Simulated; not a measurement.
# GeNH2 (quartet): correlated methods under varied settings at distance Ge1–N2 = 1.931 Å

What do other methods and options give for GeNH2 (quartet) at this geometry, and how long do they take?

The runs use an electronic-structure code, Gaussian basis; the settings change from run to run.

32 further runs of the same task are left out: 4 for a known fault of the program, 3 for a mislabelled method, 17 that didn't finish, 8 set aside as unsound or not needed.

## (1) The system

The geometry derives from a PBE0/def2-TZVP stationary point (not a proven minimum). One bond is set to the value named and the two fragments are kept rigid. No spin-orbit coupling is included. The filled d shell of Ge may be among the frozen orbitals whatever the setting's name suggests; the logs give the count.

4 atoms, charge 0, spin multiplicity 4.

Atoms are counted from 1 here; the program's logs count them from 0.

Bond lengths: Ge1–N2 1.931 Å, Ge1–H3 1.558 Å, N2–H4 1.027 Å. Angles: N2–Ge1–H3 110.8°, Ge1–N2–H4 110.3°.

As a file:

| atom | x (Å) | y (Å) | z (Å) |
| --- | --- | --- | --- |
| Ge1 | 0.0025 | 0.0446 | 0.3220 |
| N2 | -0.0742 | -0.1716 | -1.5955 |
| H3 | 0.2844 | -1.3181 | 1.0220 |
| H4 | 0.5668 | 0.4872 | -2.0539 |

## (2) HF/cc-pVDZ

File in.yaml:

```yaml
crystal:
  periodic: [false, false, false]
  atoms:
    - {symbol: Ge, position_ang: [0.002496, 0.044611, 0.321966]}
    - {symbol: N, position_ang: [-0.074202, -0.171566, -1.595492]}
    - {symbol: H, position_ang: [0.284433, -1.318092, 1.022012]}
    - {symbol: H, position_ang: [0.566824, 0.487213, -2.053874]}
basis:
  gaussian: {orbitals: cc-pVDZ, fitting: {mean_field: def2-universal-jkfit}}
magnetization: {spin_polarized: true, initial_magnetization: 3}
hamiltonian: {xc: hf}
accuracy: high
scf: {lower_state_search: off}
output: {orbitals: {seedname: orbitals}}
```

Command:

```
> dft run in.yaml --threads 1 --pin off --events-out ev --progress --plain --max-ram 2393MiB
```

Output:

```text
Functional definition: HF
  name "HF"
  cite "Fock, Z. Phys. 61, 126 (1930) doi:10.1007/BF01340294"
  parent pbe
  exchange = exact_x
  correlation = 0
these checks for a lower state are left out or cut short: stability, starts, cluster_reference, orbital_swaps, neighbouring_geometries, increment
379 factors; integrals over basis functions are off by at most 3.9e-1 eV
mean field evaluation 1: about -57981.9333 eV, gradient 1.1e1 eV
mean field evaluation 2: about -57982.8178 eV, gradient 4.2e0 eV
mean field evaluation 4: about -57983.0350 eV, gradient 7.0e-1 eV
mean field evaluation 8: about -57983.0581 eV, gradient 4.4e-5 eV
mean field -57983.05814596 eV, -2130.8380845357 hartree, gradient 1.5e-8 eV, S^2 3.782556; 0 other end points of the search recorded, 0 dependent functions left out
reference -57983.05814596 eV, -2130.8380845357 hartree; 22, 19 occupied and 29, 32 virtual orbitals, 379 factors
Total energy: -57983.05814596 eV, -2130.8380845357 hartree
Checks for a lower state left out: stability, starts, cluster_reference, orbital_swaps, neighbouring_geometries, increment
```

Wall time 0.39 s (1 thread of Arm Neoverse V1, shared host).

From the report: ⟨S²⟩ of the determinant 3.783 (pure quartet: 3.75).

## (3) CCSD(T)/cc-pVDZ

File in.yaml:

```yaml
crystal:
  periodic: [false, false, false]
  atoms:
    - {symbol: Ge, position_ang: [0.002496, 0.044611, 0.321966]}
    - {symbol: N, position_ang: [-0.074202, -0.171566, -1.595492]}
    - {symbol: H, position_ang: [0.284433, -1.318092, 1.022012]}
    - {symbol: H, position_ang: [0.566824, 0.487213, -2.053874]}
basis:
  gaussian: {orbitals: cc-pVDZ, point_charges: [{charge: -1.00, position_ang: [5.276, 0.415, -0.035]}]}
magnetization: {spin_polarized: false, initial_magnetization: 3}
hamiltonian: {xc: {name: PBE}}
correlation: {method: ccsd_t, electrons: valence}
scf: {omitted_lower_state_checks: [cluster_reference]}
output: {forces: true}
```

The command is unchanged.

Output:

```text
Functional definition: PBE
  name "PBE"
  cite "Perdew, Burke & Ernzerhof, Phys. Rev. Lett. 77, 3865 (1996) doi:10.1103/PhysRevLett.77.3865"
  parent pbe
  parameter kappa = 0.804
  parameter beta = 0.06672455060314922
  exchange = pbe_x(kappa = kappa, mu = beta*pi^2/3)
  correlation = pbe_c(beta = beta)
these checks for a lower state are left out or cut short: cluster_reference
551 factors; integrals over basis functions are off by at most 1.1e-3 eV
mean field evaluation 1: about -58021.5075 eV, gradient 3.6e1 eV
mean field evaluation 2: about -58021.5030 eV, gradient 3.6e1 eV
mean field evaluation 4: about -58023.7702 eV, gradient 1.6e1 eV
mean field evaluation 8: about -58025.0880 eV, gradient 9.9e-2 eV
mean field evaluation 16: about -58025.0876 eV, gradient 2.4e-5 eV
mean field evaluation 32: about -58016.2290 eV, gradient 1.9e1 eV
mean field -58025.08760122 eV, -2132.3826385278 hartree, gradient 2.4e-6 eV, S^2 3.750000; 2 other end points of the search recorded, 0 dependent functions left out
10 core orbitals not correlated: weight in the atoms' cores, before any rotation towards them, 1.000 or more for the frozen orbitals, at most 0.000 for the correlated occupied ones
reference -57982.07105188 eV, -2130.8018094973 hartree; 12, 9 occupied and 29, 32 virtual orbitals, 551 factors
second order -6.48335930 eV of doubles, -0.71970669 eV of singles
cycle   1  -7.29895380 eV  change   -1.0e-1 eV  update   7.3e-2
cycle   2  -7.51952570 eV  change   -2.2e-1 eV  update   3.0e-2
cycle   3  -7.60043594 eV  change   -8.1e-2 eV  update   1.2e-2
cycle   4  -7.60524062 eV  change   -4.8e-3 eV  update   5.7e-3
cycle   5  -7.60798507 eV  change   -2.7e-3 eV  update   3.2e-3
cycle   6  -7.60796379 eV  change    2.1e-5 eV  update   1.9e-3
cycle   7  -7.60844448 eV  change   -4.8e-4 eV  update   1.3e-3
cycle   8  -7.60886154 eV  change   -4.2e-4 eV  update   9.0e-4
cycle   9  -7.60873565 eV  change    1.3e-4 eV  update   5.0e-4
cycle  10  -7.60874447 eV  change   -8.8e-6 eV  update   2.4e-4
cycle  11  -7.60884555 eV  change   -1.0e-4 eV  update   1.2e-4
cycle  12  -7.60881597 eV  change    3.0e-5 eV  update   6.1e-5
cycle  13  -7.60884706 eV  change   -3.1e-5 eV  update   2.5e-5
cycle  14  -7.60882919 eV  change    1.8e-5 eV  update   1.1e-5
cycle  15  -7.60882881 eV  change    3.8e-7 eV  update   5.4e-6
cycle  16  -7.60882584 eV  change    3.0e-6 eV  update   2.6e-6
cycle  17  -7.60882457 eV  change    1.3e-6 eV  update   1.2e-6
cycle  18  -7.60882433 eV  change    2.5e-7 eV  update   6.2e-7
perturbative correction -0.22922723 eV, -0.0084239452 hartree
the calculation of the forces begins
Total energy: -57989.90910343 eV, -2131.0898525791 hartree
Atom 0 at     0.002496     0.044611     0.321966 Å, force     0.039927     0.041296     0.533004 eV/Å
Atom 1 at    -0.074202    -0.171566    -1.595492 Å, force    -0.480876    -0.463133    -0.369133 eV/Å
Atom 2 at     0.284433    -1.318092     1.022012 Å, force    -0.001783     0.036281    -0.003230 eV/Å
Atom 3 at     0.566824     0.487213    -2.053874 Å, force     0.469747     0.376859    -0.134663 eV/Å
Dipole moment:     0.270339     0.241271    -0.034357 e Å
Checks for a lower state left out: cluster_reference
```

Run time: 15 s. Hardware: 1 thread of Arm Neoverse V1, shared host.

From the report: correlation -7.8381 eV; T1 0.025; largest double amplitude 0.04. The orbitals are Kohn-Sham ones, so correlation energy and T1 don't compare with those on Hartree-Fock orbitals.

## (4) CASSCF(7,7)/cc-pVDZ

File in.yaml:

```yaml
crystal:
  periodic: [false, false, false]
  atoms:
    - {symbol: Ge, position_ang: [0.002496, 0.044611, 0.321966]}
    - {symbol: N, position_ang: [-0.074202, -0.171566, -1.595492]}
    - {symbol: H, position_ang: [0.284433, -1.318092, 1.022012]}
    - {symbol: H, position_ang: [0.566824, 0.487213, -2.053874]}
basis:
  gaussian: {orbitals: cc-pVDZ}
magnetization: {spin_polarized: false, initial_magnetization: 3}
correlation: {active_space: {window: {electrons: 7, orbitals: 7}}}
accuracy: high
scf: {lower_state_search: full}
```

The command is unchanged.

Output:

```text
Functional definition: HF
  name "HF"
  cite "Fock, Z. Phys. 61, 126 (1930) doi:10.1007/BF01340294"
  parent pbe
  exchange = exact_x
  correlation = 0
1071 factors; integrals over basis functions are off by at most 4.4e-9 eV
mean field evaluation 1: about -57981.7223 eV, gradient 1.4e1 eV
mean field evaluation 2: about -57981.7296 eV, gradient 1.4e1 eV
mean field evaluation 4: about -57982.7502 eV, gradient 3.2e0 eV
mean field evaluation 8: about -57982.8259 eV, gradient 1.8e-1 eV
mean field evaluation 16: about -57982.6861 eV, gradient 2.5e0 eV
mean field evaluation 32: about -57946.0439 eV, gradient 6.0e1 eV
mean field evaluation 64: about -57982.8275 eV, gradient 6.1e-6 eV
mean field evaluation 96: about -57982.8275 eV, gradient 6.4e-6 eV
mean field evaluation 128: about -57982.8275 eV, gradient 1.5e-8 eV
mean field -57982.82751327 eV, -2130.8296089407 hartree, gradient 5.0e-8 eV, S^2 3.750000; 9 other end points of the search recorded, 0 dependent functions left out
reference -57982.82751327 eV, -2130.8296089407 hartree; 22, 19 occupied and 29, 32 virtual orbitals, 1071 factors
state -57984.20207624 eV, -2130.8801231982 hartree
Total energy: -57984.20207624 eV, -2130.8801231982 hartree
```

Run time: 9.5 s. Hardware: 1 thread of Arm Neoverse V1, shared host.

From the report: 441 determinants; active occupations 1.97, 1.97, 1.00, 1.00, 1.00, 0.03, 0.02.

## (5) CCSDT/cc-pVDZ

Changes to in.yaml since step 4:

```diff
@@ -8,6 +8,6 @@
 basis:
-  gaussian: {orbitals: cc-pVDZ}
+  gaussian: {orbitals: cc-pVDZ, fitting: {mean_field: def2-universal-jkfit}}
 magnetization: {spin_polarized: false, initial_magnetization: 3}
-correlation: {active_space: {window: {electrons: 7, orbitals: 7}}}
-accuracy: high
-scf: {lower_state_search: full}
+hamiltonian: {xc: {name: B3LYP}}
+correlation: {method: ccsdt, electrons: outside_noble_gas}
+scf: {lower_state_search: light}
```

The command is unchanged.

Output:

```text
Functional definition: B3LYP
  name "B3LYP"
  cite "Stephens, Devlin, Chabalowski & Frisch, J. Phys. Chem. 98, 11623 (1994) doi:10.1021/j100096a001"
  cite "Becke, Phys. Rev. A 38, 3098 (1988) doi:10.1103/PhysRevA.38.3098"
  cite "Lee, Yang & Parr, Phys. Rev. B 37, 785 (1988) doi:10.1103/PhysRevB.37.785"
  cite "Vosko, Wilk & Nusair, Can. J. Phys. 58, 1200 (1980) doi:10.1139/p80-159"
  parameter a0 = 0.2
  parameter ax = 0.72
  parameter ac = 0.81
  exchange = (1 - a0 - ax)*slater_x + ax*b88_x + a0*exact_x
  correlation = (1 - ac)*vwn_rpa_c + ac*lyp_c
379 factors; integrals over basis functions are off by at most 3.9e-1 eV
mean field evaluation 1: about -58034.2272 eV, gradient 3.0e1 eV
mean field evaluation 2: about -58034.2258 eV, gradient 3.0e1 eV
mean field evaluation 4: about -58036.1140 eV, gradient 1.1e1 eV
mean field evaluation 8: about -58036.6999 eV, gradient 1.4e-1 eV
mean field evaluation 16: about -58036.6999 eV, gradient 1.8e-5 eV
mean field -58036.69991735 eV, -2132.8093832747 hartree, gradient 9.1e-6 eV, S^2 3.750000; 2 other end points of the search recorded, 0 dependent functions left out
mean field evaluation 32: about -57983.0581 eV, gradient 2.4e-2 eV
15 core orbitals not correlated: weight in the atoms' cores, before any rotation towards them, 0.998 or more for the frozen orbitals, at most 0.001 for the correlated occupied ones
reference -57982.20133868 eV, -2130.8065974488 hartree; 7, 4 occupied and 29, 32 virtual orbitals, 379 factors
second order -5.80988872 eV of doubles, -0.42185440 eV of singles
cycle   1  -6.52698399 eV  change   -3.0e-1 eV  update   7.8e-2
cycle   2  -6.80312471 eV  change   -2.8e-1 eV  update   4.3e-2
cycle   3  -7.00113686 eV  change   -2.0e-1 eV  update   1.7e-2
cycle   4  -7.00357443 eV  change   -2.4e-3 eV  update   6.8e-3
cycle   5  -7.00411110 eV  change   -5.4e-4 eV  update   4.2e-3
cycle   6  -7.00599659 eV  change   -1.9e-3 eV  update   2.2e-3
cycle   7  -7.00713960 eV  change   -1.1e-3 eV  update   1.4e-3
cycle   8  -7.00717885 eV  change   -3.9e-5 eV  update   7.8e-4
cycle   9  -7.00719226 eV  change   -1.3e-5 eV  update   5.4e-4
cycle  10  -7.00701260 eV  change    1.8e-4 eV  update   3.6e-4
cycle  11  -7.00710645 eV  change   -9.4e-5 eV  update   2.5e-4
cycle  12  -7.00702078 eV  change    8.6e-5 eV  update   1.6e-4
cycle  13  -7.00713924 eV  change   -1.2e-4 eV  update   1.1e-4
cycle  14  -7.00714021 eV  change   -9.7e-7 eV  update   5.8e-5
cycle  15  -7.00715089 eV  change   -1.1e-5 eV  update   3.2e-5
cycle  16  -7.00715114 eV  change   -2.5e-7 eV  update   2.0e-5
cycle  17  -7.00714839 eV  change    2.8e-6 eV  update   1.1e-5
cycle  18  -7.00715013 eV  change   -1.7e-6 eV  update   6.5e-6
cycle  19  -7.00715343 eV  change   -3.3e-6 eV  update   3.8e-6
cycle  20  -7.00715398 eV  change   -5.5e-7 eV  update   2.3e-6
cycle  21  -7.00715402 eV  change   -3.7e-8 eV  update   1.5e-6
cycle  22  -7.00715434 eV  change   -3.2e-7 eV  update   9.7e-7
Total energy: -57989.20849302 eV, -2131.0641056212 hartree
```

Run time: 23 s. Hardware: 1 thread of Arm Neoverse V1, shared host.

From the report: correlation -7.0072 eV; T1 0.027; largest double amplitude 0.04. The orbitals are Kohn-Sham ones, so correlation energy and T1 don't compare with those on Hartree-Fock orbitals.

## (6) The runs in one table

Where basis and cores are those of an earlier UCCSDT(Q)/cc-pVDZ run (-57989.4193 eV), and the state is the same kind, the miss against it is given.

| level | correlated | functions | energy (eV) | from UCCSDT(Q) (meV) | time |
| --- | --- | --- | --- | --- | --- |
| HF/cc-pVDZ |  | 51 | -57983.0581 | 6361.1 | 0.39 s |
| CCSD(T)/cc-pVDZ (beside a point charge, on PBE orbitals) | valence | 51 | -57989.9091 |  | 15 s |
| CASSCF(7,7)/cc-pVDZ |  | 51 | -57984.2021 | 5217.2 | 9.5 s |
| CCSDT/cc-pVDZ (on B3LYP orbitals) | outside noble gas | 51 | -57989.2085 | 210.8 | 23 s |

## (7) Outcome

```
quantity                                    value
    runs                                        4
quickest                       HF/cc-pVDZ, 0.39 s
 slowest  CCSDT/cc-pVDZ (on B3LYP orbitals), 23 s
```

Total energies in different bases, with other cores or another treatment of relativity can't be set against each other. CCSDT/cc-pVDZ (on B3LYP orbitals) took 59 times as long as HF/cc-pVDZ; the jobs differ in more than the method. Hartree-Fock, CASSCF and CASCI lack dynamic correlation by design. Cores frozen from Kohn-Sham orbitals shift the total energy.
